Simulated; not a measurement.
**AlGaAs2: sliding across a plane**

Aim: for AlGaAs2, slide the crystal rigidly across a (0 1 -1) plane.

Program: an electronic-structure code. Level of theory: DFT LDA, scalar-relativistic, plane waves, PAW. These are calculated values, not measurements.

2 further runs of the same task are left out: 1 that didn't finish, 1 set aside as unsound or not needed. Runs told in other sessions of the task aren't counted.

**1. The starting structure**

The structure is trigonal, space group R3m (No. 160). The conventional cell has a = 4.011 Å, b = 4.011 Å, c = 19.638 Å, α = 90.00°, β = 90.00°, γ = 120.00°. Al (site symmetry 3m) has 4 As at 2.45 to 2.46 Å in its first shell of neighbours. Ga (site symmetry 3m) is surrounded by 4 As at 2.46 Å. As (site symmetry 3m) has 1 Al at 2.46 Å and 3 Ga at 2.46 Å in its first shell of neighbours. Around As (site symmetry 3m) lie 3 Al at 2.45 Å and 1 Ga at 2.46 Å.

Coordinates:

```cif
data_structure
_symmetry_space_group_name_H-M 'R3m:H'
_symmetry_Int_Tables_number 160
_cell_length_a 4.0113
_cell_length_b 4.0113
_cell_length_c 19.6376
_cell_angle_alpha 90.000
_cell_angle_beta 90.000
_cell_angle_gamma 120.000
_cell_volume 273.65
loop_
_atom_site_label
_atom_site_type_symbol
_atom_site_symmetry_multiplicity
_atom_site_Wyckoff_symbol
_atom_site_fract_x
_atom_site_fract_y
_atom_site_fract_z
_atom_site_occupancy
Al1 Al 3 a 0.00000 0.00000 0.00024 1
Ga1 Ga 3 a 0.33333 0.66667 0.16654 1
As1 As 3 a 0.66667 0.33333 0.20849 1
As2 As 3 a 0.33333 0.66667 0.04140 1
```

It goes back to an entry of the Materials Project, which need not be the stable form.

No relaxation comes first: the listed cell is the starting point.

**2. The reference cell**

The cell is repeated 3 times, 12 atoms in all. Reference values: F = -41306.2598 eV; pressure -2.04 GPa; largest force 0.058 eV/Å; gap on the mesh 0.69 eV. It was computed beforehand with the settings of the runs below.

**3. Next: sliding across a plane**

The cut lies on the cell's a–b face, a (0 1 -1) plane of area 26.67 Å², between layers 1.28 Å apart (As below, Ga above); the cell is 10.3 Å thick. Vector c is tilted by f times 1·a + 1·b (length 8.966 Å) with the atoms' Cartesian places fixed: one unrelaxed fault per cell.

**4. f = 0.167**

The input, input.yaml:

```yaml
crystal:
  lattice:
    - [2.0056614335, -3.4739075056, 0.0]
    - [2.0056614335, -1.1579691685, -6.5458783057]
    - [10.6969946894, 2.701773664, -1.0911979136]
  atoms:
    - { symbol: Al, position: [0.2948203766, -0.0374681034, 0.22910296] }
    - { symbol: Al, position: [0.5725870432, -0.0930347701, 0.5624362933] }
    - { symbol: Al, position: [0.8503537099, -0.1486014368, 0.8957696267] }
    - { symbol: Ga, position: [0.6564099063, 0.4891844563, 0.06255965] }
    - { symbol: Ga, position: [-0.065823427, 0.4336177897, 0.3958929833] }
    - { symbol: Ga, position: [0.2119432397, 0.378051123, 0.7292263167] }
    - { symbol: As, position: [0.0101836134, 0.4691919067, 0.9374647467] }
    - { symbol: As, position: [0.4546502801, 0.5803252401, 0.27079808] }
    - { symbol: As, position: [0.7324169467, 0.5247585734, 0.6041314133] }
    - { symbol: As, position: [0.8163096015, 0.1068109048, 0.1042729767] }
    - { symbol: As, position: [0.0940762681, 0.0512442381, 0.43760631] }
    - { symbol: As, position: [0.3718429348, -0.0043224285, 0.7709396433] }
basis:
  ecutwfc: 420
kpoints:
  mp_grid: { grid: [7, 4, 3] }
hamiltonian:
  xc: lda
scf:
  occupations: { method: gaussian, width: 0.05 }
output:
  forces: true
  stress: true
  eigenvalues: true
```

Command:

```bash
> dft run input.yaml --threads 2 --pin off --max-ram 5120MiB --backend cpu --events-out ev --progress --plain --runs-dir out
```

Output, cut to the lines that bear on the results:

```text
Warning: RAYON_NUM_THREADS=2 ignored (pool sized by the plan → 2); use --threads N
[...]
Pseudopotentials: kind: paw
Pseudopotential: Al, paw, valence charge 3, recommended cutoff 420 eV (normal), Al.paw
Pseudopotential: Ga, paw, valence charge 13, recommended cutoff 420 eV (normal), Ga.paw
Pseudopotential: As, paw, valence charge 15, recommended cutoff 420 eV (normal), As.paw
Functional definition: SPW92
[...]
Crystal: 12 atoms, lattice volume = 273.650 Å³
Basis set: ecut = 420 eV, 5343 PW (Γ)
Bands: 83, of which v1, the nominal top of the filled ones, is band 69 counted from 1 (68 counted from 0)
Symmetry: 1 space group operations
Space group: P1 (ITA 1), of the structure as read, at distance tolerance 6.5e-5 Å
[...]
Entropy (-TS):   -0.002091 eV (-0.174 meV/atom)
Fermi energy:    7.549125 eV
[...]
--- Forces (eV/Å), atoms counted from 1 ---
  atom   1  Al    -0.08030575    -0.13109279    -0.11757177
  atom   2  Al    -0.12142313    -0.15494355    -0.10689740
  atom   3  Al     0.07418642    -0.71547558    -1.03228883
  atom   4  Ga     9.90802051    22.15096995    -3.02300798
  atom   5  Ga    -0.05033955    -0.13694255     0.38221230
  atom   6  Ga    -0.38061923    -0.20047991     0.18325382
  atom   7  As    -9.21736880   -22.51940521     2.15456141
  atom   8  As    -0.32393370     0.17802321    -0.04822046
[...]
--- Stress (GPa, compression-positive) ---
        0.017516       9.161642       0.777190
        9.161640      19.636092      -0.712715
        0.777189      -0.712717       2.221560
  P = ⅓ Tr σ = 7.2917 GPa (72.917 kbar)
--- Band table (eV; the first three rows and the last of 43) ---
[...]
```

It took 46 s on 2 threads of Arm Neoverse V2, shared host; peak memory 0.95 GiB.

**5. At f = 0.333**

The input, input.yaml:

```yaml
crystal:
  lattice:
    - [2.0056614335, -3.4739075056, 0.0]
    - [2.0056614335, -1.1579691685, -6.5458783057]
    - [11.3652810791, 1.9301030101, -2.1817412393]
  atoms:
    - { symbol: Al, position: [0.2566518234, -0.0756366566, 0.22910296] }
    - { symbol: Al, position: [0.4788851568, -0.1867366566, 0.5624362933] }
    - { symbol: Al, position: [0.7011184901, -0.2978366566, 0.8957696267] }
    - { symbol: Ga, position: [0.6459874687, 0.4787620187, 0.06255965] }
    - { symbol: Ga, position: [-0.131779198, 0.3676620187, 0.3958929833] }
    - { symbol: Ga, position: [0.0904541353, 0.2565620187, 0.7292263167] }
    - { symbol: As, position: [-0.1459980134, 0.3130102799, 0.9374647467] }
    - { symbol: As, position: [0.4095353199, 0.5352102799, 0.27079808] }
    - { symbol: As, position: [0.6317686533, 0.4241102799, 0.6041314133] }
    - { symbol: As, position: [0.7989377235, 0.0894390269, 0.1042729767] }
    - { symbol: As, position: [0.0211710569, -0.0216609731, 0.43760631] }
    - { symbol: As, position: [0.2434043902, -0.1327609731, 0.7709396433] }
basis:
  ecutwfc: 420
kpoints:
  mp_grid: { grid: [7, 4, 3] }
hamiltonian:
  xc: lda
scf:
  occupations: { method: gaussian, width: 0.05 }
output:
  forces: true
  stress: true
  eigenvalues: true
  write_density: true
  write_potential: true
  elf: true
  volumetric_format: npy
```

Command:

```bash
> dft run input.yaml --threads 2 --pin off --max-ram 5120MiB --backend cpu --events-out ev --progress --plain --runs-dir out
```

Output:

```text
Warning: RAYON_NUM_THREADS=2 ignored (pool sized by the plan → 2); use --threads N
Engine: dft, aarch64-unknown-linux-gnu
[... 5 set-up lines as earlier in the session ...]
  exchange = slater_x
  correlation = pw_c
Crystal: 12 atoms, lattice volume = 273.650 Å³
Basis set: ecut = 420 eV, 5349 PW (Γ)
Bands: 83, of which v1, the nominal top of the filled ones, is band 69 counted from 1 (68 counted from 0)
[... 2 set-up lines as earlier in the session ...]
k-points: 43 of 84 (time reversal used)
Non-local potential: Al, projectors of the file, l = 0: 2, l = 1: 2, l = 2: 1
Non-local potential: Ga, projectors of the file, l = 0: 2, l = 1: 2, l = 2: 3, l = 3: 1
Non-local potential: As, projectors of the file, l = 0: 2, l = 1: 2, l = 2: 3, l = 3: 1
PAW form: soft (Blöchl's): semilocal exchange-correlation on the pseudo side does not see the compensation charge
PAW frozen core: Al, regenerated for the run's functional, and the local potential with it (the file was generated under x = pbe(κ = 0.804, μ = 0.2195149727645171), c = pbe(β = 0.06672455060314922))
PAW frozen core: Ga, regenerated for the run's functional, and the local potential with it (the file was generated under x = pbe(κ = 0.804, μ = 0.2195149727645171), c = pbe(β = 0.06672455060314922))
PAW frozen core: As, regenerated for the run's functional, and the local potential with it (the file was generated under x = pbe(κ = 0.804, μ = 0.2195149727645171), c = pbe(β = 0.06672455060314922))
PAW one-centre angular grid: Al, 110 points (default); XC on 64 Gauss nodes
PAW one-centre angular grid: Ga, 590 points (default); XC on 64 Gauss nodes
PAW one-centre angular grid: As, 590 points (default); XC on 64 Gauss nodes
Initial density: superposition of atomic densities (neutral atoms: chi_scale 0, normalization atom), corrected by the library's trained network
Initial wavefunctions: pseudopotential atomic-orbital guess
Functional: x = slater, c = lda
SCF iter   1: F=—  HF=-41297.059721 eV  |F-HF|=—  |Δ(HF+E_count)|=         —  Δρ=5.36e-3  dr2=1.01e-1  ethr=1.77e-3  ⟨swp⟩=6.3  Hψ=14215  notcnv=0  defer=68
preconditioner: auto → LDOS  [metal: Δε(μ)=0.021 eV  Ē_g=12.482 eV  σ=0.050 eV  W_gap=0.24  n_scr=72 (ndim 8)  ℏωp=19.8 eV  f_vac=0.049  D(μ)=4.48/eV (n_scr^D=20)  β→1.0]
SCF iter   2: F=—  HF=-41297.043094 eV  |F-HF|=—  |Δ(HF+E_count)|=   1.66e-2  Δρ=2.04e-3  dr2=2.01e-2  ethr=7.30e-5  ⟨swp⟩=2.5  Hψ=6980  notcnv=0  defer=322
SCF iter   3: F=—  HF=-41297.036755 eV  |F-HF|=—  |Δ(HF+E_count)|=   6.34e-3  Δρ=1.14e-3  dr2=5.63e-3  ethr=1.45e-5  ⟨swp⟩=2.0  Hψ=6452  notcnv=0  defer=322
SCF iter   4: F=—  HF=-41297.034637 eV  |F-HF|=—  |Δ(HF+E_count)|=   2.12e-3  Δρ=3.68e-4  dr2=1.34e-3  ethr=4.08e-6  ⟨swp⟩=2.0  Hψ=4926  notcnv=0  defer=322
SCF iter   5: F=—  HF=-41297.034363 eV  |F-HF|=—  |Δ(HF+E_count)|=   2.74e-4  Δρ=1.75e-4  dr2=2.12e-4  ethr=9.69e-7  ⟨swp⟩=2.0  Hψ=4842  notcnv=0  defer=322
SCF iter   6: F=—  HF=-41297.034307 eV  |F-HF|=—  |Δ(HF+E_count)|=   5.65e-5  Δρ=5.56e-5  dr2=2.79e-5  ethr=1.53e-7  ⟨swp⟩=2.0  Hψ=4928  notcnv=0  defer=322
SCF iter   7: F=—  HF=-41297.034265 eV  |F-HF|=—  |Δ(HF+E_count)|=   4.22e-5  Δρ=2.68e-5  dr2=6.63e-6  ethr=2.02e-8  ⟨swp⟩=2.0  Hψ=4088  notcnv=0  defer=322
SCF iter   8: F=—  HF=-41297.034264 eV  |F-HF|=—  |Δ(HF+E_count)|=   1.04e-6  Δρ=1.01e-5  dr2=8.59e-7  ethr=4.80e-9  ⟨swp⟩=2.0  Hψ=4024  notcnv=0  defer=322
SCF iter   9: F=—  HF=-41297.034263 eV  |F-HF|=—  |Δ(HF+E_count)|=   1.29e-7  Δρ=3.62e-6  dr2=1.03e-7  ethr=6.22e-10  ⟨swp⟩=2.0  Hψ=4042  notcnv=0  defer=322
SCF iter  10: F=-41297.034263 eV  HF=-41297.034263 eV  |F-HF|=1.02e-8  |Δ(HF+E_count)|=   1.13e-8  Δρ=1.26e-6  dr2=1.13e-8  ethr=7.25e-11  ⟨swp⟩=14.4  Hψ=25520  notcnv=0
SCF 1 converged in 10 iterations: F = -41297.034263 eV  dr2 = 1.13e-8
SCF converged after 10 iterations
Free energy (F): -41297.034263 eV
Harris-Foulkes:  -41297.034263 eV  (|F-HF|=1.02e-8)
Internal energy: -41297.028622 eV  (E = F + TS)
E sigma→0 (E₀):  -41297.031443 eV
Entropy (-TS):   -0.005642 eV (-0.470 meV/atom)
Fermi energy:    7.554845 eV
--- Per-component energies (eV) ---
  E_band       = -1856.264546
  E_kinetic    = 1058.325991
  E_local      = -20115.316124  (includes V_loc(G=0)·N_el)
  E_nonlocal   = -2678.231792
  E_hartree    = 10256.838414
  E_xc         = -806.271794
  E_vxc        = -751.080736  (∫ρ·V_xc dr)
  E_paw        = -17586.591010  (= ΣΔE_a)
  E_vpaw       = 116.363457  (= ΣTr[D̂ρ^β])
  E_aug_tail   = -0.000353  (compensation charges beyond the density's cutoff)
  E_ewald      = -11443.585923
  E_core_change = 17.803970  (= ΣΔE_core)
  E_smearing   = -0.005642  (= −TS)
  E_closure    = -0.000000  (closes the sum)
  Σ components = -41297.034263   (vs F -41297.034263, Δ=0.00e0)
--- Forces (eV/Å), atoms counted from 1 ---
  atom   1  Al     0.04145259     0.02701823     0.14178635
  atom   2  Al    -0.03375630    -0.02116084     0.03364046
  atom   3  Al    -6.78490770    -3.91858648    -5.84445607
  atom   4  Ga    10.53998825     6.08675129     0.59226294
  atom   5  Ga     0.07487483     0.04654830    -0.07200075
  atom   6  Ga    -0.24646981    -0.13644920     0.15039086
  atom   7  As   -13.60836975    -7.85997211    -3.40749526
  atom   8  As     0.42917443     0.25427065     0.23534146
  atom   9  As     0.12203593     0.06643171     0.02411968
  atom  10  As     9.53700120     5.50320809     8.15869711
  atom  11  As    -0.03231592    -0.01685497    -0.05247153
  atom  12  As    -0.03871796    -0.03120885     0.04020399
  max |Σ_I F_I| component: 1.93e-5 eV/Å
--- Stress (GPa, compression-positive) ---
       15.575878       9.972682       7.262418
        9.972682       4.102055       4.191045
        7.262418       4.191045      11.416182
  P = ⅓ Tr σ = 10.3647 GPa (103.647 kbar)
--- Band table (eV; the first three rows and the last of 43) ---
  k-point 0: bands = ["-29.5440", "-29.1886", "-29.1033", "-28.8994", "-28.8619", "-28.7892", "-28.7596", "-28.7505", "-28.7127", "-28.6044", "-28.0566", "-28.0562", "-28.0315", "-28.0281", "-28.0261", "-28.0125", "-28.0062", "-28.0021", "-27.9935", "-27.9930", "-27.9901", "-27.9887", "-27.9792", "-27.9749", "-27.9746", "-27.9717", "-27.9708", "-27.9623", "-27.9554", "-27.9524", "-9.3494", "-8.8314", "-8.7320", "-8.5931", "-8.4999", "-7.8092", "-7.7410", "-7.7013", "-7.6819", "-7.6618", "-7.6487", "-7.6276", "-7.6211", "-7.6139", "-7.5939", "-7.5485", "-5.0485", "-4.4270", "-3.6556", "-3.6357", "-2.6765", "-0.5255", "0.5669", "1.2227", "1.7078", "2.8393", "2.9987", "3.4585", "3.8279", "4.6667", "5.1213", "5.2145", "5.3676", "5.6066", "5.9714", "6.2980", "6.4126", "6.9742", "7.3278", "8.3999", "8.9241", "9.0824", "9.3411", "9.4695", "10.0894", "10.2880", "10.4686", "10.7962", "10.9692", "11.3398", "11.7027", "11.8717", "12.0584"]
  k-point 1: bands = ["-29.5441", "-29.1886", "-29.1033", "-28.8994", "-28.8619", "-28.7892", "-28.7596", "-28.7505", "-28.7127", "-28.6044", "-28.0566", "-28.0562", "-28.0315", "-28.0281", "-28.0261", "-28.0125", "-28.0062", "-28.0021", "-27.9935", "-27.9930", "-27.9901", "-27.9887", "-27.9792", "-27.9749", "-27.9746", "-27.9717", "-27.9708", "-27.9623", "-27.9554", "-27.9524", "-9.3493", "-8.8314", "-8.7320", "-8.5931", "-8.4999", "-7.8096", "-7.7408", "-7.7010", "-7.6820", "-7.6618", "-7.6488", "-7.6275", "-7.6211", "-7.6139", "-7.5939", "-7.5475", "-5.1128", "-4.3245", "-3.6860", "-3.5739", "-2.7464", "-0.7076", "0.7585", "1.3026", "1.8612", "2.3876", "3.2692", "3.7463", "3.8230", "4.5157", "4.9061", "5.1919", "5.4119", "5.4535", "5.6861", "6.1103", "6.3160", "7.5834", "7.6107", "8.4452", "8.9422", "9.1671", "9.3155", "9.5498", "9.9387", "10.1597", "10.5405", "10.7536", "10.9418", "11.3568", "11.4815", "11.6775", "12.0306"]
  k-point 2: bands = ["-29.5441", "-29.1886", "-29.1033", "-28.8994", "-28.8620", "-28.7892", "-28.7596", "-28.7505", "-28.7127", "-28.6044", "-28.0566", "-28.0562", "-28.0315", "-28.0281", "-28.0261", "-28.0125", "-28.0062", "-28.0021", "-27.9935", "-27.9930", "-27.9901", "-27.9887", "-27.9792", "-27.9751", "-27.9744", "-27.9717", "-27.9708", "-27.9623", "-27.9554", "-27.9524", "-9.3461", "-8.8316", "-8.7314", "-8.5931", "-8.4998", "-7.8113", "-7.7425", "-7.7012", "-7.6817", "-7.6619", "-7.6487", "-7.6274", "-7.6211", "-7.6138", "-7.5938", "-7.5417", "-4.9476", "-4.2883", "-3.9707", "-3.7626", "-2.6564", "-0.5226", "0.5566", "1.4456", "1.9225", "2.6675", "3.4616", "3.7722", "3.8336", "4.5738", "4.9818", "5.1410", "5.5531", "5.6424", "5.8427", "6.0192", "6.1814", "6.7383", "7.4958", "8.3042", "8.6984", "9.0744", "9.1472", "9.4884", "9.6249", "10.0766", "10.0983", "10.5548", "11.1180", "11.2066", "11.4156", "12.0295", "12.1604"]
  k-point 42: bands = ["-29.5439", "-29.1885", "-29.1038", "-28.8987", "-28.8622", "-28.7888", "-28.7598", "-28.7500", "-28.7129", "-28.6039", "-28.0565", "-28.0557", "-28.0314", "-28.0277", "-28.0264", "-28.0120", "-28.0061", "-28.0024", "-27.9938", "-27.9921", "-27.9904", "-27.9880", "-27.9790", "-27.9749", "-27.9742", "-27.9719", "-27.9706", "-27.9627", "-27.9558", "-27.9513", "-9.2991", "-8.8282", "-8.7210", "-8.6003", "-8.5067", "-7.7636", "-7.7446", "-7.7104", "-7.6925", "-7.6706", "-7.6472", "-7.6312", "-7.6161", "-7.6040", "-7.6036", "-7.3946", "-3.7837", "-3.6898", "-3.6042", "-3.3535", "-2.5299", "-0.4067", "0.6812", "0.8683", "1.2210", "1.6672", "2.1438", "2.9342", "3.2710", "3.5207", "3.9871", "4.2488", "4.6395", "4.7368", "4.8027", "5.0590", "5.2474", "5.8813", "7.0394", "7.6547", "8.4425", "8.8584", "9.4987", "9.7195", "9.9213", "10.2602", "10.3985", "10.8549", "11.2017", "11.5195", "11.9931", "12.2070", "12.4251"]
```

It took 68 s on 2 threads of Arm Neoverse V2, shared host; peak memory 0.96 GiB.

The maps below are laid out on this run's own conventional cell (a, b, c = 13.295, 4.011, 11.026 Å).

Density in a lattice plane of the grid's cell (edges 13.30 and 11.03 Å, at 0.448 of the third edge), which holds Al and Ga and As.

Values in e/Å³, 10 rows by 12 columns:
```
 0.11  0.06  0.03  0.03  0.02  0.05  2.88  6.65  0.57  6.36  0.14  0.04
 0.10  0.06  0.02  0.04  0.03  0.07  0.46  0.19  0.13  0.83  0.62  0.21
 0.34  0.11  0.18  0.24  0.04  0.03  0.04  0.02  0.20 15.66  0.53  0.18
12.34  0.49 27.03  0.44  0.03  0.04  0.06  0.03  0.12  0.16  0.05  0.31
 1.17  0.17  0.39  0.42  0.17  0.13  0.12  0.02  0.03  0.03  0.04  0.54
 0.04  0.06  3.30  6.18  0.31  0.12  0.12  0.05  0.13  0.06  0.03  0.08
 0.03  0.08  0.44  0.17  0.12  0.87  0.58  0.85  4.91  0.06  0.02  0.04
 0.04  0.03  0.04  0.02  0.21 15.27  0.49  0.73  0.40  0.10  0.11  0.16
 0.02  0.02  0.04  0.03  0.12  0.16  0.05  0.30 11.67  0.47  0.08  0.13
 0.02  0.03  0.04  0.04  0.03  0.02  0.11  1.01  1.42  1.60  0.49  0.05
```
Columns run along the first of these edges and rows up along the second, over one cell in 12 and 10 even steps from the bottom left corner. Atoms in the plane (fractional): Al at (0.96, 0.77), Al at (0.41, 0.44), Al at (0.85, 0.10), Ga at (0.74, 0.94), Ga at (0.18, 0.60), Ga at (0.63, 0.27), As at (0.66, 0.06), As at (0.77, 0.73), As at (0.21, 0.40), As at (0.54, 0.90), As at (0.99, 0.56), As at (0.43, 0.23).

ELF in the same plane.

Ten even steps from ' ' (0.01) to '@' (0.91):
```
..                  ..**##--==**--  ..--++::    
==--..              --##++..++##--..::==--::::--
  --..              ::**######==--**%%####%%++  
..==..    ......      ::--::..  ==##::::##@@::..
@@##++--::::::::                ++**--++####==@@
****##--    ::::              ..++****++::::##%%
..**##::  ..--::....::--::      ..::..    --**--
****==::==%%####**--  ::--                ==****
==....++##--==%%@@  ....--        ..      --****
    ::**==..++@@##::%%@@**--::::::--..          
    ::********==--%%%%####**::  ..::..          
    ..----::    ==**::::##++..  ..::    ..::::..
              ..++**--++##==----++++--------==::
              ..++****++::..++##**####++    ::::
                ..::..    ::++--::**##++..--++::
                        ==##%%**++==::++@@@@==  
```
Columns run along the first of these edges and rows up along the second, over one cell in 24 and 16 even steps from the bottom left corner. Atoms in the plane (fractional): Al at (0.96, 0.77), Al at (0.41, 0.44), Al at (0.85, 0.10), Ga at (0.74, 0.94), Ga at (0.18, 0.60), Ga at (0.63, 0.27), As at (0.66, 0.06), As at (0.77, 0.73), As at (0.21, 0.40), As at (0.54, 0.90), As at (0.99, 0.56), As at (0.43, 0.23).

Both are smooth fields of the valence electrons: close to the nuclei they are not physical.

Maxima of ELF outside the ion cores: 0.92 on the Al–As line, 0.9 Å from Al; 0.90 beside Al, off the lines to its neighbours, 1.2 Å from Al; 0.76 on the As–Ga line, 1.1 Å from As.

**6. f = 0.500**

The input, input.yaml:

```yaml
crystal:
  lattice:
    - [2.0056614335, -3.4739075056, 0.0]
    - [2.0056614335, -1.1579691685, -6.5458783057]
    - [12.033968601, 1.1579691685, -3.2729391529]
  atoms:
    - { symbol: Al, position: [0.21846036, -0.11382812, 0.22910296] }
    - { symbol: Al, position: [0.3851270267, -0.2804947867, 0.5624362933] }
    - { symbol: Al, position: [0.5517936933, -0.4471614533, 0.8957696267] }
    - { symbol: Ga, position: [0.635558775, 0.468333325, 0.06255965] }
    - { symbol: Ga, position: [-0.1977745583, 0.3016666583, 0.3958929833] }
    - { symbol: Ga, position: [-0.0311078917, 0.1349999917, 0.7292263167] }
    - { symbol: As, position: [-0.3022733867, 0.1567349067, 0.9374647467] }
    - { symbol: As, position: [0.36439328, 0.49006824, 0.27079808] }
    - { symbol: As, position: [0.5310599467, 0.3234015733, 0.6041314133] }
    - { symbol: As, position: [0.7815554183, 0.0720567217, 0.1042729767] }
    - { symbol: As, position: [-0.051777915, -0.094609945, 0.43760631] }
    - { symbol: As, position: [0.1148887517, -0.2612766117, 0.7709396433] }
basis:
  ecutwfc: 420
kpoints:
  mp_grid: { grid: [7, 4, 3] }
hamiltonian:
  xc: lda
scf:
  occupations: { method: gaussian, width: 0.05 }
output:
  forces: true
  stress: true
  eigenvalues: true
```

Command:

```bash
> dft run input.yaml --threads 2 --pin off --max-ram 5120MiB --backend cpu --events-out ev --progress --plain --runs-dir out
```

Output, cut to the lines that bear on the results:

```text
Warning: RAYON_NUM_THREADS=2 ignored (pool sized by the plan → 2); use --threads N
[...]
[... 5 set-up lines as earlier in the session ...]
[...]
Crystal: 12 atoms, lattice volume = 273.650 Å³
[...]
  atom   5  Ga     0.00465928     0.09324772     0.02497942
  atom   6  Ga     0.24088488    -0.26246986     0.13462613
  atom   7  As    -8.65175167     0.38226104     0.05726582
  atom   8  As     0.06871767    -0.37150888    -0.02427800
[...]
--- Stress (GPa, compression-positive) ---
       15.344284       0.609218       0.123712
        0.609218       0.035406      -0.647880
        0.123712      -0.647880      -0.870796
  P = ⅓ Tr σ = 4.8363 GPa (48.363 kbar)
--- Band table (eV; the first three rows and the last of 43) ---
[...]
```

It took 49 s on 2 threads of Arm Neoverse V2, shared host; peak memory 0.96 GiB.

[end of part 1 of 3]
